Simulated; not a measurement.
# WH4 (septet): PBE, revPBE, r2SCAN, PBE0, B3LYP over vertical spin and charge gaps and displaced geometries, def2-SVP

Aim: run WH4 (septet) with these functionals over vertical spin and charge gaps and displaced geometries, and hold them against the top wave-function level at the same points.

The runs use an electronic-structure code, Gaussian basis; def2-SVP, all electrons in the functionals.

To be run: PBE, revPBE, r2SCAN, PBE0, B3LYP, at charge 0, septet; charge 0, quintet; charge 0, nonet; charge 1, sextet; charge 1, octet; displaced geometry v1; displaced geometry v2 (not every functional at every point).

21 further runs of the same task are left out: 3 for a known fault of the program, 6 that didn't finish, 12 set aside as unsound or not needed.

### Step 1. What is computed

The geometry is a PBE0/def2-TZVP stationary point (not a proven minimum). No spin-orbit coupling is included. Elements past krypton take def2 core potentials.

5 atoms, charge 0, spin multiplicity 7.

Atoms are counted from 1 here; the program's logs count them from 0.

Bond lengths: W1–H2 1.806 Å, W1–H3 1.806 Å, W1–H4 1.806 Å, W1–H5 1.806 Å. Angles: H2–W1–H3 90.0°, H2–W1–H4 90.0°, H2–W1–H5 180.0°, H3–W1–H4 180.0°, H3–W1–H5 90.0°, H4–W1–H5 90.0°.

No dispersion term is added. B3LYP takes the VWN-RPA correlation.

The geometry shown and the zero of energy belong to the point charge 0, septet. The yardstick, UCCSD(T), and other wave-function levels (R restricted, U unrestricted, valence and pair active spaces) come from earlier runs.

### Step 2. PBE, charge 0, septet

in.yaml reads:

```yaml
crystal:
  periodic: [false, false, false]
  atoms:
    - {symbol: W, position_ang: [0.000000, 0.000000, 0.000000]}
    - {symbol: H, position_ang: [-0.007297, 1.280271, 1.274036]}
    - {symbol: H, position_ang: [-0.009498, -1.274056, 1.280237]}
    - {symbol: H, position_ang: [0.009498, 1.274056, -1.280237]}
    - {symbol: H, position_ang: [0.007297, -1.280271, -1.274036]}
basis:
  gaussian: {orbitals: def2-SVP}
magnetization: {spin_polarized: true, initial_magnetization: 6}
hamiltonian: {xc: {name: PBE}}
output: {orbitals: {seedname: orbitals}}
```

Launch:

```bash
dft run in.yaml --threads 1 --pin off --events-out ev --progress --plain --max-ram 2393MiB
```

The log of the run:

```text
Functional definition: PBE
  name "PBE"
  cite "Perdew, Burke & Ernzerhof, Phys. Rev. Lett. 77, 3865 (1996) doi:10.1103/PhysRevLett.77.3865"
  parent pbe
  parameter kappa = 0.804
  parameter beta = 0.06672455060314922
  exchange = pbe_x(kappa = kappa, mu = beta*pi^2/3)
  correlation = pbe_c(beta = beta)
539 factors; their error is unknown
mean field evaluation 1: about -1881.9212 eV, gradient 1.4e1 eV
mean field evaluation 2: about -1879.4147 eV, gradient 2.5e1 eV
mean field evaluation 4: about -1883.3329 eV, gradient 7.9e-2 eV
mean field evaluation 8: about -1883.3063 eV, gradient 1.6e-3 eV
mean field -1883.30631894 eV, -69.2102306701 hartree, gradient 1.9e-5 eV, S^2 12.002566; 0 other end points of the search recorded, 0 dependent functions left out
reference -1883.30637873 eV, -69.2102328676 hartree; 12, 6 occupied and 40, 46 virtual orbitals, 539 factors
Total energy: -1883.30637873 eV, -69.2102328676 hartree
```

It took 1.4 s on 1 thread of Arm Neoverse V2, shared host.

From the report: ⟨S²⟩ of the determinant 12.003 (pure septet: 12.00).

### Step 3. PBE, charge 0, quintet

in.yaml, as its differences from that of step 2:

```diff
@@ -10,3 +10,3 @@
   gaussian: {orbitals: def2-SVP}
-magnetization: {spin_polarized: true, initial_magnetization: 6}
+magnetization: {spin_polarized: true, initial_magnetization: 4}
 hamiltonian: {xc: {name: PBE}}
```

Launched as before.

The log of the run, cut to the lines that bear on the results:

```text
Functional definition: PBE
  name "PBE"
  cite "Perdew, Burke & Ernzerhof, Phys. Rev. Lett. 77, 3865 (1996) doi:10.1103/PhysRevLett.77.3865"
  parent pbe
[...]
539 factors; their error is unknown
[...]
mean field -1883.78201040 eV, -69.2277120090 hartree, gradient 6.3e-6 eV, S^2 6.006003; 22 other end points of the search recorded, 0 dependent functions left out
reference -1883.78206691 eV, -69.2277140857 hartree; 11, 7 occupied and 41, 45 virtual orbitals, 539 factors
Total energy: -1883.78206691 eV, -69.2277140857 hartree
```

Run time: 39 s. Hardware: 1 thread of Arm Neoverse V2, shared host.

From the report: ⟨S²⟩ of the determinant 6.006 (pure quintet: 6.00).

From charge 0, septet: -45.9 kJ/mol.

### Step 4. PBE, charge 0, nonet

in.yaml, as its differences from that of step 3:

```diff
@@ -10,3 +10,3 @@
   gaussian: {orbitals: def2-SVP}
-magnetization: {spin_polarized: true, initial_magnetization: 4}
+magnetization: {spin_polarized: true, initial_magnetization: 8}
 hamiltonian: {xc: {name: PBE}}
```

The command is unchanged.

The log of the run, cut to the lines that bear on the results:

```text
Functional definition: PBE
  name "PBE"
  cite "Perdew, Burke & Ernzerhof, Phys. Rev. Lett. 77, 3865 (1996) doi:10.1103/PhysRevLett.77.3865"
  parent pbe
[...]
539 factors; their error is unknown
[...]
mean field -1876.62317002 eV, -68.9646294773 hartree, gradient 2.6e-5 eV, S^2 20.003407; 8 other end points of the search recorded, 0 dependent functions left out
reference -1876.62322027 eV, -68.9646313240 hartree; 13, 5 occupied and 39, 47 virtual orbitals, 539 factors
Total energy: -1876.62322027 eV, -68.9646313240 hartree
```

Run time: 8 s. Hardware: 1 thread of Arm Neoverse V2, shared host.

From the report: ⟨S²⟩ of the determinant 20.003 (pure nonet: 20.00).

From charge 0, septet: +644.8 kJ/mol.

### Step 5. PBE, charge 1, sextet

in.yaml, as its differences from that of step 4:

```diff
@@ -10,3 +10,4 @@
   gaussian: {orbitals: def2-SVP}
-magnetization: {spin_polarized: true, initial_magnetization: 8}
+total_charge: 1
+magnetization: {spin_polarized: true, initial_magnetization: 5}
 hamiltonian: {xc: {name: PBE}}
```

Launched as before.

The log of the run, cut to the lines that bear on the results:

```text
Functional definition: PBE
  name "PBE"
  cite "Perdew, Burke & Ernzerhof, Phys. Rev. Lett. 77, 3865 (1996) doi:10.1103/PhysRevLett.77.3865"
  parent pbe
[...]
539 factors; their error is unknown
[...]
mean field -1874.59236875 eV, -68.8899989072 hartree, gradient 2.6e-6 eV, S^2 8.755659; 25 other end points of the search recorded, 0 dependent functions left out
reference -1874.59241719 eV, -68.8900006872 hartree; 11, 6 occupied and 41, 46 virtual orbitals, 539 factors
Total energy: -1874.59241719 eV, -68.8900006872 hartree
```

Run time: 72 s. Hardware: 1 thread of Arm Neoverse V2, shared host.

From the report: ⟨S²⟩ of the determinant 8.756 (pure sextet: 8.75).

From charge 0, septet: +840.8 kJ/mol.

### Step 6. PBE, charge 1, octet

in.yaml, as its differences from that of step 5:

```diff
@@ -11,3 +11,3 @@
 total_charge: 1
-magnetization: {spin_polarized: true, initial_magnetization: 5}
+magnetization: {spin_polarized: true, initial_magnetization: 7}
 hamiltonian: {xc: {name: PBE}}
```

Same command.

The log of the run, cut to the lines that bear on the results:

```text
Functional definition: PBE
  name "PBE"
  cite "Perdew, Burke & Ernzerhof, Phys. Rev. Lett. 77, 3865 (1996) doi:10.1103/PhysRevLett.77.3865"
  parent pbe
[...]
539 factors; their error is unknown
[...]
mean field -1872.26905044 eV, -68.8046185340 hartree, gradient 7.7e-6 eV, S^2 15.753491; 5 other end points of the search recorded, 0 dependent functions left out
reference -1872.26909599 eV, -68.8046202082 hartree; 12, 5 occupied and 40, 47 virtual orbitals, 539 factors
Total energy: -1872.26909599 eV, -68.8046202082 hartree
```

Wall time 3.7 s (1 thread of Arm Neoverse V2, shared host).

From the report: ⟨S²⟩ of the determinant 15.753 (pure octet: 15.75).

From charge 0, septet: +1064.9 kJ/mol.

### Step 7. PBE, displaced geometry v1

in.yaml reads:

```yaml
crystal:
  periodic: [false, false, false]
  atoms:
    - {symbol: W, position_ang: [0.000576, -0.000021, 0.000882]}
    - {symbol: H, position_ang: [-0.007554, 1.264107, 1.263765]}
    - {symbol: H, position_ang: [0.038209, -1.230910, 1.227352]}
    - {symbol: H, position_ang: [-0.045572, 1.254388, -1.303319]}
    - {symbol: H, position_ang: [-0.090157, -1.283759, -1.348608]}
basis:
  gaussian: {orbitals: def2-SVP}
magnetization: {spin_polarized: true, initial_magnetization: 6}
hamiltonian: {xc: {name: PBE}}
output: {orbitals: {seedname: orbitals}}
```

Launched as before.

The log of the run, cut to the lines that bear on the results:

```text
Functional definition: PBE
  name "PBE"
  cite "Perdew, Burke & Ernzerhof, Phys. Rev. Lett. 77, 3865 (1996) doi:10.1103/PhysRevLett.77.3865"
  parent pbe
[...]
539 factors; their error is unknown
[...]
mean field -1883.26293976 eV, -69.2086365148 hartree, gradient 9.6e-6 eV, S^2 12.002550; 0 other end points of the search recorded, 0 dependent functions left out
reference -1883.26299961 eV, -69.2086387140 hartree; 12, 6 occupied and 40, 46 virtual orbitals, 539 factors
Total energy: -1883.26299961 eV, -69.2086387140 hartree
```

Run time: 1.4 s. Hardware: 1 thread of Arm Neoverse V2, shared host.

From the report: ⟨S²⟩ of the determinant 12.003 (pure septet: 12.00).

From charge 0, septet: +4.2 kJ/mol.

### Step 8. PBE, displaced geometry v2

in.yaml reads:

```yaml
crystal:
  periodic: [false, false, false]
  atoms:
    - {symbol: W, position_ang: [0.001966, 0.001038, 0.000239]}
    - {symbol: H, position_ang: [-0.170205, 1.289683, 1.285869]}
    - {symbol: H, position_ang: [-0.095786, -1.297068, 1.283890]}
    - {symbol: H, position_ang: [0.006319, 1.195774, -1.258370]}
    - {symbol: H, position_ang: [-0.098941, -1.377686, -1.355052]}
basis:
  gaussian: {orbitals: def2-SVP}
magnetization: {spin_polarized: true, initial_magnetization: 6}
hamiltonian: {xc: {name: PBE}}
output: {orbitals: {seedname: orbitals}}
```

Launched as before.

The log of the run, cut to the lines that bear on the results:

```text
Functional definition: PBE
  name "PBE"
  cite "Perdew, Burke & Ernzerhof, Phys. Rev. Lett. 77, 3865 (1996) doi:10.1103/PhysRevLett.77.3865"
  parent pbe
[...]
539 factors; their error is unknown
[...]
mean field -1883.20171010 eV, -69.2063863662 hartree, gradient 8.8e-6 eV, S^2 12.002652; 1 other end points of the search recorded, 0 dependent functions left out
reference -1883.20177014 eV, -69.2063885727 hartree; 12, 6 occupied and 40, 46 virtual orbitals, 539 factors
Total energy: -1883.20177014 eV, -69.2063885727 hartree
```

It took 2 s on 1 thread of Arm Neoverse V2, shared host.

From the report: ⟨S²⟩ of the determinant 12.003 (pure septet: 12.00).

From charge 0, septet: +10.1 kJ/mol.

### Step 9. revPBE, charge 0, septet

in.yaml reads:

```yaml
crystal:
  periodic: [false, false, false]
  atoms:
    - {symbol: W, position_ang: [0.000000, 0.000000, 0.000000]}
    - {symbol: H, position_ang: [-0.007297, 1.280271, 1.274036]}
    - {symbol: H, position_ang: [-0.009498, -1.274056, 1.280237]}
    - {symbol: H, position_ang: [0.009498, 1.274056, -1.280237]}
    - {symbol: H, position_ang: [0.007297, -1.280271, -1.274036]}
basis:
  gaussian: {orbitals: def2-SVP}
magnetization: {spin_polarized: true, initial_magnetization: 6}
hamiltonian: {xc: {name: revPBE}}
```

Launched as before.

The log of the run, cut to the lines that bear on the results:

```text
Functional definition: revPBE
  name "revPBE"
  cite "Zhang & Yang, Phys. Rev. Lett. 80, 890 (1998) doi:10.1103/PhysRevLett.80.890"
  cite "Perdew, Burke & Ernzerhof, Phys. Rev. Lett. 77, 3865 (1996) doi:10.1103/PhysRevLett.77.3865"
[...]
539 factors; their error is unknown
[...]
mean field -1884.68396602 eV, -69.2608582667 hartree, gradient 1.8e-5 eV, S^2 12.002665; 0 other end points of the search recorded, 0 dependent functions left out
reference -1884.68403978 eV, -69.2608609771 hartree; 12, 6 occupied and 40, 46 virtual orbitals, 539 factors
Total energy: -1884.68403978 eV, -69.2608609771 hartree
```

Wall time 1.4 s (1 thread of Arm Neoverse V2, shared host).

From the report: ⟨S²⟩ of the determinant 12.003 (pure septet: 12.00).

### Step 10. revPBE, charge 1, octet

in.yaml, as its differences from that of step 9:

```diff
@@ -10,3 +10,4 @@
   gaussian: {orbitals: def2-SVP}
-magnetization: {spin_polarized: true, initial_magnetization: 6}
+total_charge: 1
+magnetization: {spin_polarized: true, initial_magnetization: 7}
 hamiltonian: {xc: {name: revPBE}}
```

The command is unchanged.

The log of the run, cut to the lines that bear on the results:

```text
Functional definition: revPBE
  name "revPBE"
  cite "Zhang & Yang, Phys. Rev. Lett. 80, 890 (1998) doi:10.1103/PhysRevLett.80.890"
  cite "Perdew, Burke & Ernzerhof, Phys. Rev. Lett. 77, 3865 (1996) doi:10.1103/PhysRevLett.77.3865"
[...]
539 factors; their error is unknown
[...]
mean field -1873.64564196 eV, -68.8552073393 hartree, gradient 1.6e-5 eV, S^2 15.753339; 5 other end points of the search recorded, 0 dependent functions left out
reference -1873.64569831 eV, -68.8552094101 hartree; 12, 5 occupied and 40, 47 virtual orbitals, 539 factors
Total energy: -1873.64569831 eV, -68.8552094101 hartree
```

Wall time 4.1 s (1 thread of Arm Neoverse V2, shared host).

From the report: ⟨S²⟩ of the determinant 15.753 (pure octet: 15.75).

From charge 0, septet: +1065.0 kJ/mol.

### Step 11. revPBE, displaced geometry v1

in.yaml reads:

```yaml
crystal:
  periodic: [false, false, false]
  atoms:
    - {symbol: W, position_ang: [0.000576, -0.000021, 0.000882]}
    - {symbol: H, position_ang: [-0.007554, 1.264107, 1.263765]}
    - {symbol: H, position_ang: [0.038209, -1.230910, 1.227352]}
    - {symbol: H, position_ang: [-0.045572, 1.254388, -1.303319]}
    - {symbol: H, position_ang: [-0.090157, -1.283759, -1.348608]}
basis:
  gaussian: {orbitals: def2-SVP}
magnetization: {spin_polarized: true, initial_magnetization: 6}
hamiltonian: {xc: {name: revPBE}}
```

Same command.

The log of the run, cut to the lines that bear on the results:

```text
Functional definition: revPBE
  name "revPBE"
  cite "Zhang & Yang, Phys. Rev. Lett. 80, 890 (1998) doi:10.1103/PhysRevLett.80.890"
  cite "Perdew, Burke & Ernzerhof, Phys. Rev. Lett. 77, 3865 (1996) doi:10.1103/PhysRevLett.77.3865"
[...]
539 factors; their error is unknown
[...]
mean field -1884.63940671 eV, -69.2592207422 hartree, gradient 1.1e-5 eV, S^2 12.002652; 0 other end points of the search recorded, 0 dependent functions left out
reference -1884.63948052 eV, -69.2592234547 hartree; 12, 6 occupied and 40, 46 virtual orbitals, 539 factors
Total energy: -1884.63948052 eV, -69.2592234547 hartree
```

Run time: 1.5 s. Hardware: 1 thread of Arm Neoverse V2, shared host.

From the report: ⟨S²⟩ of the determinant 12.003 (pure septet: 12.00).

From charge 0, septet: +4.3 kJ/mol.

### Step 12. r2SCAN, charge 0, septet

in.yaml reads:

```yaml
crystal:
  periodic: [false, false, false]
  atoms:
    - {symbol: W, position_ang: [0.000000, 0.000000, 0.000000]}
    - {symbol: H, position_ang: [-0.007297, 1.280271, 1.274036]}
    - {symbol: H, position_ang: [-0.009498, -1.274056, 1.280237]}
    - {symbol: H, position_ang: [0.009498, 1.274056, -1.280237]}
    - {symbol: H, position_ang: [0.007297, -1.280271, -1.274036]}
basis:
  gaussian: {orbitals: def2-SVP}
magnetization: {spin_polarized: true, initial_magnetization: 6}
hamiltonian: {xc: {name: r2SCAN}}
output: {forces: true}
```

The command is unchanged.

The log of the run:

```text
Functional definition: r2SCAN
  name "r2SCAN"
  cite "Furness, Kaplan, Ning, Perdew & Sun, J. Phys. Chem. Lett. 11, 8208 (2020) doi:10.1021/acs.jpclett.0c02405"
  cite "Furness, Kaplan, Ning, Perdew & Sun, J. Phys. Chem. Lett. 11, 9248 (2020) doi:10.1021/acs.jpclett.0c03077"
  parent r2scan
  parameter k0 = 0.174
  parameter k1 = 0.065
  parameter a1 = 4.9479
  exchange = r2scan_x(k0 = k0, k1 = k1, a1 = a1)
  correlation = r2scan_c
539 factors; their error is unknown
mean field evaluation 1: about -1882.4966 eV, gradient 1.3e1 eV
mean field evaluation 2: about -1881.2338 eV, gradient 2.0e1 eV
mean field evaluation 4: about -1883.6276 eV, gradient 8.8e-2 eV
mean field evaluation 8: about -1883.6026 eV, gradient 3.8e-3 eV
mean field -1883.60258712 eV, -69.2211183250 hartree, gradient 8.2e-6 eV, S^2 12.008787; 0 other end points of the search recorded, 0 dependent functions left out
the calculation of the forces begins
reference -1883.60260893 eV, -69.2211191265 hartree; 12, 6 occupied and 40, 46 virtual orbitals, 539 factors
Total energy: -1883.60260893 eV, -69.2211191265 hartree
Atom 0 at     0.000000     0.000000     0.000000 Å, force    -0.000000    -0.000000     0.000000 eV/Å
Atom 1 at    -0.007297     1.280271     1.274036 Å, force    -0.000316     0.055530     0.055260 eV/Å
Atom 2 at    -0.009498    -1.274056     1.280237 Å, force    -0.000412    -0.055259     0.055527 eV/Å
Atom 3 at     0.009498     1.274056    -1.280237 Å, force     0.000412     0.055259    -0.055527 eV/Å
Atom 4 at     0.007297    -1.280271    -1.274036 Å, force     0.000316    -0.055530    -0.055260 eV/Å
Dipole moment:     0.000000     0.000000    -0.000000 e Å
```

Run time: 3.9 s. Hardware: 1 thread of Arm Neoverse V2, shared host.

From the report: ⟨S²⟩ of the determinant 12.009 (pure septet: 12.00).

### Step 13. r2SCAN, charge 0, quintet

in.yaml, as its differences from that of step 12:

```diff
@@ -10,4 +10,3 @@
   gaussian: {orbitals: def2-SVP}
-magnetization: {spin_polarized: true, initial_magnetization: 6}
+magnetization: {spin_polarized: true, initial_magnetization: 4}
 hamiltonian: {xc: {name: r2SCAN}}
-output: {forces: true}
```

Same command.

The log of the run, cut to the lines that bear on the results:

```text
Functional definition: r2SCAN
  name "r2SCAN"
  cite "Furness, Kaplan, Ning, Perdew & Sun, J. Phys. Chem. Lett. 11, 8208 (2020) doi:10.1021/acs.jpclett.0c02405"
  cite "Furness, Kaplan, Ning, Perdew & Sun, J. Phys. Chem. Lett. 11, 9248 (2020) doi:10.1021/acs.jpclett.0c03077"
  parent r2scan
[...]
539 factors; their error is unknown
[...]
mean field -1884.02129957 eV, -69.2365057237 hartree, gradient 9.0e-6 eV, S^2 6.007187; 9 other end points of the search recorded, 0 dependent functions left out
reference -1884.02132268 eV, -69.2365065731 hartree; 11, 7 occupied and 41, 45 virtual orbitals, 539 factors
Total energy: -1884.02132268 eV, -69.2365065731 hartree
```

It took 62 s on 1 thread of Arm Neoverse V2, shared host.

From the report: ⟨S²⟩ of the determinant 6.007 (pure quintet: 6.00).

From charge 0, septet: -40.4 kJ/mol.

[end of part 1 of 4]
